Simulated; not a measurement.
# Sr: a listed cell, distorted in several ways, part 2 of 2

A set of self-consistent runs on Sr under moves of single atoms, random distortions, further strains and shifts, distortions that keep the symmetry, other functionals, to map its energy surface near the listed cell.

DFT PBEsol, scalar-relativistic, plane waves, PAW.

### Step 6. One atom moved

Against the listed cell: atom 1 (Sr) moved by 0.15 Å.

Input file input.yaml:

```yaml
crystal:
  lattice:
    - [4.3012039437, 0.0, 0.0]
    - [-2.1506019719, 3.7249518821, 0.0]
    - [0.0, 0.0, 14.18482419]
  atoms:
    - { symbol: Sr, position: [0.0201344883, 0.0402689766, 0.0] }
    - { symbol: Sr, position: [0.33333333, 0.66666667, 0.25] }
    - { symbol: Sr, position: [0.0, 0.0, 0.5] }
    - { symbol: Sr, position: [0.66666667, 0.33333333, 0.75] }
basis:
  ecutwfc: 420
kpoints:
  mp_grid: { grid: [12, 12, 4] }
hamiltonian:
  xc: pbesol
scf:
  occupations: { method: gaussian, width: 0.1 }
output:
  forces: true
  stress: true
  eigenvalues: true
```

Log (excerpt; [...] marks lines left out):

```text
Warning: RAYON_NUM_THREADS=1 ignored (pool sized by the plan → 1); use --threads N
[...]
Pseudopotentials: kind: paw
Pseudopotential: Sr, paw, valence charge 10, recommended cutoff 420 eV (normal), Sr.paw
Functional definition: PBEsol
[...]
Crystal: 4 atoms, lattice volume = 227.266 Å³
Basis set: ecut = 420 eV, 4445 PW (Γ), exchange–correlation on 60×60×192 points (8 copies of the dense FFT grid, shifted against one another)
Bands: 24, of which v1, the nominal top of the filled ones, is band 20 counted from 1 (19 counted from 0)
Symmetry: 2 space group operations
Space group: Cm (ITA 8), of the structure as read, at distance tolerance 6.1e-5 Å
k-points: 164 of 576 (time reversal used)
[...]
SCF iter   1: F=—  HF=-13968.796001 eV  |F-HF|=—  |Δ(HF+E_count)|=         —  Δρ=1.59e-3  dr2=9.08e-3  ethr=1.77e-3  ⟨swp⟩=8.7  Hψ=20547  notcnv=0
[...]
SCF iter   6: F=-13968.795296 eV  HF=-13968.795296 eV  |F-HF|=2.10e-9  |Δ(HF+E_count)|=   7.78e-8  Δρ=2.32e-6  dr2=2.02e-8  ethr=2.50e-10  ⟨swp⟩=9.0  Hψ=21275  notcnv=0
[...]
SCF converged after 6 iterations
Free energy (F): -13968.795296 eV
[...]
E sigma→0 (E₀):  -13968.782965 eV
Entropy (-TS):   -0.024661 eV (-6.165 meV/atom)
Fermi energy:    4.776313 eV
[...]
--- Forces (eV/Å), atoms counted from 1 ---
  atom   1  Sr     0.00000000    -0.05012030    -0.00043754
  atom   2  Sr    -0.00000000     0.02710711     0.00302114
  atom   3  Sr    -0.00000000     0.00171028     0.00000292
  atom   4  Sr    -0.00000000     0.02130458    -0.00258649
[...]
--- Stress (GPa, compression-positive) ---
       -0.878932       0.000000      -0.000000
        0.000000      -0.881504       0.013478
       -0.000000       0.013478      -0.985331
  P = ⅓ Tr σ = -0.9153 GPa (-9.153 kbar)
--- Band table (eV; the first three rows and the last of 164) ---
[... band rows left out ...]
[...]
```

Wall time 34 s (1 thread of an x86-64 CPU, shared host); peak memory 0.93 GiB.

### Step 7. Another functional, on a distorted cell: PBE

Against the listed cell: strain xx, yy, zz, yz, xz, xy = -4.2, -4.2, -1.2, +0.0, +0.0, +0.0 %.

Input file input.yaml:

```yaml
crystal:
  lattice:
    - [4.1209404864, 0.0, 0.0]
    - [-2.0604702433, 3.5688391487, 0.0]
    - [0.0, 0.0, 14.0158829339]
  atoms:
    - { symbol: Sr, position: [0.0, 0.0, 0.0] }
    - { symbol: Sr, position: [0.33333333, 0.66666667, 0.25] }
    - { symbol: Sr, position: [0.0, 0.0, 0.5] }
    - { symbol: Sr, position: [0.66666667, 0.33333333, 0.75] }
basis:
  ecutwfc: 420
kpoints:
  mp_grid: { grid: [12, 12, 4] }
hamiltonian:
  xc: pbe
scf:
  occupations: { method: gaussian, width: 0.1 }
output:
  forces: true
  stress: true
  eigenvalues: true
```

Log (excerpt; [...] marks lines left out):

```text
Warning: RAYON_NUM_THREADS=1 ignored (pool sized by the plan → 1); use --threads N
[...]
[... 2 set-up lines as earlier in the session ...]
Functional definition: PBE
[...]
Crystal: 4 atoms, lattice volume = 206.131 Å³
Basis set: ecut = 420 eV, 3959 PW (Γ), exchange–correlation on 60×60×192 points (8 copies of the dense FFT grid, shifted against one another)
Bands: 24, of which v1, the nominal top of the filled ones, is band 20 counted from 1 (19 counted from 0)
[... 1 set-up line as earlier in the session ...]
Space group: P63/mmc (ITA 194), of the structure as read, at distance tolerance 5.9e-5 Å
k-points: 57 of 576
[...]
SCF iter   1: F=—  HF=-14176.839400 eV  |F-HF|=—  |Δ(HF+E_count)|=         —  Δρ=1.63e-3  dr2=1.13e-2  ethr=1.77e-3  ⟨swp⟩=8.4  Hψ=7108  notcnv=0
[...]
SCF iter   6: F=-14176.839364 eV  HF=-14176.839364 eV  |F-HF|=1.36e-8  |Δ(HF+E_count)|=   4.01e-8  Δρ=3.87e-6  dr2=4.74e-8  ethr=2.50e-10  ⟨swp⟩=8.8  Hψ=7423  notcnv=0
[...]
SCF converged after 6 iterations
Free energy (F): -14176.839364 eV
[...]
E sigma→0 (E₀):  -14176.827335 eV
Entropy (-TS):   -0.024059 eV (-6.015 meV/atom)
Fermi energy:    5.537943 eV
[...]
--- Forces (eV/Å), atoms counted from 1 ---
  atom   1  Sr     0.00000000    -0.00000000     0.00000000
  atom   2  Sr     0.00000000    -0.00000000     0.00000000
  atom   3  Sr     0.00000000     0.00000000     0.00000000
  atom   4  Sr    -0.00000000     0.00000000     0.00000000
[...]
--- Stress (GPa, compression-positive) ---
        1.178262       0.000000       0.000000
        0.000000       1.178262       0.000000
        0.000000       0.000000       0.241494
  P = ⅓ Tr σ = 0.8660 GPa (8.660 kbar)
--- Band table (eV; the first three rows and the last of 57) ---
  k-point 0: bands = ["-30.9305", "-30.9229", "-30.9224", "-30.9148", "-13.0301", "-12.9217", "-12.9194", "-12.8322", "-12.8322", "-12.8202", "-12.8202", "-12.8178", "-12.8178", "-12.8074", "-12.8057", "-12.8057", "1.7904", "2.7252", "2.7294", "4.2612", "5.5230", "6.6864", "6.7006", "7.7137"]
[...]
```

It took 7 s on 1 thread of an x86-64 CPU, shared host; peak memory 0.57 GiB.

### Step 8. A distortion of lower symmetry

The change: strain xx, yy, zz, yz, xz, xy = -2.2, -2.2, +0.8, +0.0, +0.0, +0.0 %; atoms moved by 0.03 Å root mean square, at most 0.03 Å.

Input file input.yaml:

```yaml
crystal:
  lattice:
    - [4.2058032402, 0.0, 0.0]
    - [-2.1029016202, 3.6423324494, 0.0]
    - [0.0, 0.0, 14.2957495152]
  atoms:
    - { symbol: Sr, position: [0.0, 0.0, -0.0021149363] }
    - { symbol: Sr, position: [0.33333333, 0.66666667, 0.2521149363] }
    - { symbol: Sr, position: [0.0, 0.0, 0.4978850637] }
    - { symbol: Sr, position: [0.66666667, 0.33333333, 0.7521149363] }
basis:
  ecutwfc: 420
kpoints:
  mp_grid: { grid: [12, 12, 4] }
hamiltonian:
  xc: pbesol
scf:
  occupations: { method: gaussian, width: 0.1 }
output:
  forces: true
  stress: true
  eigenvalues: true
```

Log (excerpt; [...] marks lines left out):

```text
Warning: RAYON_NUM_THREADS=1 ignored (pool sized by the plan → 1); use --threads N
[...]
[... 3 set-up lines as earlier in the session ...]
[...]
Crystal: 4 atoms, lattice volume = 218.996 Å³
Basis set: ecut = 420 eV, 4205 PW (Γ), exchange–correlation on 60×60×192 points (8 copies of the dense FFT grid, shifted against one another)
Bands: 24, of which v1, the nominal top of the filled ones, is band 20 counted from 1 (19 counted from 0)
Symmetry: 12 space group operations
Space group: P63mc (ITA 186), of the structure as read, at distance tolerance 6.0e-5 Å
k-points: 57 of 576 (time reversal used)
[...]
SCF iter   1: F=—  HF=-13968.821467 eV  |F-HF|=—  |Δ(HF+E_count)|=         —  Δρ=1.70e-3  dr2=9.53e-3  ethr=1.77e-3  ⟨swp⟩=8.5  Hψ=7104  notcnv=0
[...]
SCF iter   6: F=-13968.820517 eV  HF=-13968.820517 eV  |F-HF|=3.35e-9  |Δ(HF+E_count)|=   5.26e-8  Δρ=2.39e-6  dr2=2.18e-8  ethr=2.50e-10  ⟨swp⟩=8.6  Hψ=7255  notcnv=0
[...]
SCF converged after 6 iterations
Free energy (F): -13968.820517 eV
[...]
E sigma→0 (E₀):  -13968.808529 eV
Entropy (-TS):   -0.023975 eV (-5.994 meV/atom)
Fermi energy:    5.016530 eV
[...]
--- Forces (eV/Å), atoms counted from 1 ---
  atom   1  Sr    -0.00000000     0.00000000     0.06886529
  atom   2  Sr    -0.00000000     0.00000000    -0.06886710
  atom   3  Sr     0.00000000    -0.00000000     0.06886529
  atom   4  Sr     0.00000000    -0.00000000    -0.06886710
[...]
--- Stress (GPa, compression-positive) ---
       -0.271886      -0.000000       0.000000
       -0.000000      -0.271886       0.000000
       -0.000000       0.000000      -1.046131
  P = ⅓ Tr σ = -0.5300 GPa (-5.300 kbar)
--- Band table (eV; the first three rows and the last of 57) ---
[... band rows left out ...]
[...]
```

Wall time 11 s (1 thread of an x86-64 CPU, shared host); peak memory 0.56 GiB.

### Step 9. A distortion that keeps the symmetry

Against the listed cell: strain xx, yy, zz, yz, xz, xy = -0.8, -0.8, -9.8, +0.0, +0.0, +0.0 %.

Input file input.yaml:

```yaml
crystal:
  lattice:
    - [4.2674825048, 0.0, 0.0]
    - [-2.1337412524, 3.6957482593, 0.0]
    - [0.0, 0.0, 12.7969809913]
  atoms:
    - { symbol: Sr, position: [0.0, 0.0, 0.0] }
    - { symbol: Sr, position: [0.33333333, 0.66666667, 0.25] }
    - { symbol: Sr, position: [0.0, 0.0, 0.5] }
    - { symbol: Sr, position: [0.66666667, 0.33333333, 0.75] }
basis:
  ecutwfc: 420
kpoints:
  mp_grid: { grid: [12, 12, 4] }
hamiltonian:
  xc: pbesol
scf:
  occupations: { method: gaussian, width: 0.1 }
output:
  forces: true
  stress: true
  eigenvalues: true
```

Log (excerpt; [...] marks lines left out):

```text
Warning: RAYON_NUM_THREADS=1 ignored (pool sized by the plan → 1); use --threads N
[...]
[... 3 set-up lines as earlier in the session ...]
[...]
Crystal: 4 atoms, lattice volume = 201.828 Å³
Basis set: ecut = 420 eV, 3973 PW (Γ), exchange–correlation on 60×60×180 points (8 copies of the dense FFT grid, shifted against one another)
Bands: 24, of which v1, the nominal top of the filled ones, is band 20 counted from 1 (19 counted from 0)
[... 2 set-up lines as earlier in the session ...]
k-points: 57 of 576
[...]
SCF iter   1: F=—  HF=-13968.766611 eV  |F-HF|=—  |Δ(HF+E_count)|=         —  Δρ=1.82e-3  dr2=1.05e-2  ethr=1.77e-3  ⟨swp⟩=9.7  Hψ=16473  notcnv=0
[...]
SCF iter   6: F=-13968.765559 eV  HF=-13968.765559 eV  |F-HF|=4.37e-10  |Δ(HF+E_count)|=   1.08e-7  Δρ=2.47e-6  dr2=1.68e-8  ethr=2.50e-10  ⟨swp⟩=10.5  Hψ=8449  notcnv=0
[...]
SCF converged after 6 iterations
Free energy (F): -13968.765559 eV
[...]
E sigma→0 (E₀):  -13968.753614 eV
Entropy (-TS):   -0.023891 eV (-5.973 meV/atom)
Fermi energy:    5.620392 eV
[...]
--- Forces (eV/Å), atoms counted from 1 ---
  atom   1  Sr     0.00000000     0.00000000    -0.00000000
  atom   2  Sr     0.00000000     0.00000000     0.00000000
  atom   3  Sr    -0.00000000     0.00000000     0.00000000
  atom   4  Sr     0.00000000    -0.00000000     0.00000000
[...]
--- Stress (GPa, compression-positive) ---
       -0.222892       0.000000       0.000000
       -0.000000      -0.222892       0.000000
        0.000000       0.000000       1.959884
  P = ⅓ Tr σ = 0.5047 GPa (5.047 kbar)
--- Band table (eV; the first three rows and the last of 57) ---
[...]
```

It took 9.7 s on 1 thread of an x86-64 CPU, shared host; peak memory 0.55 GiB.

### Step 10. Summary of results

What follows sums up all 2 parts.

```
step                                             case  energy (meV/atom)  pressure (GPa)  largest force (eV/Å)  gap on the mesh (eV)
   2                       a change within a subgroup               +0.0            -1.5                  0.27                  0.00
   3  another functional, on a distorted cell: r2SCAN                n/a            -0.9                  0.00                  0.00
   4  another functional, on a distorted cell: r2SCAN                n/a            -0.1                  0.00                  0.00
   5           random moves and strain, cell strained             -55.9*            -0.9                  0.05                  0.00
   6                                   one atom moved              -64.1            -0.9                  0.05                  0.00
   7     another functional, on a distorted cell: PBE                n/a             0.9                  0.00                  0.00
   8                   a distortion of lower symmetry              -70.5            -0.5                  0.07                  0.00
   9             a distortion that keeps the symmetry              -56.8             0.5                  0.00                  0.00
```

Energies are counted from step 2, with the smearing taken to zero; a star marks another k mesh, which can shift energies by itself, so starred rows don't rank against the others. Other atoms or functionals have another zero of energy (n/a). A gap of 0.00 means none on the mesh at this level.

What this shows: Among the distorted cells of the listed formula and level the largest force, 0.27 eV/Å, acts on Sr2 in step 2. The pressure is 0.5 GPa in the smallest cell and -1.5 GPa in the largest; between them shape and moved atoms count too. The distorted cells of the listed formula and level show no gap on the mesh.
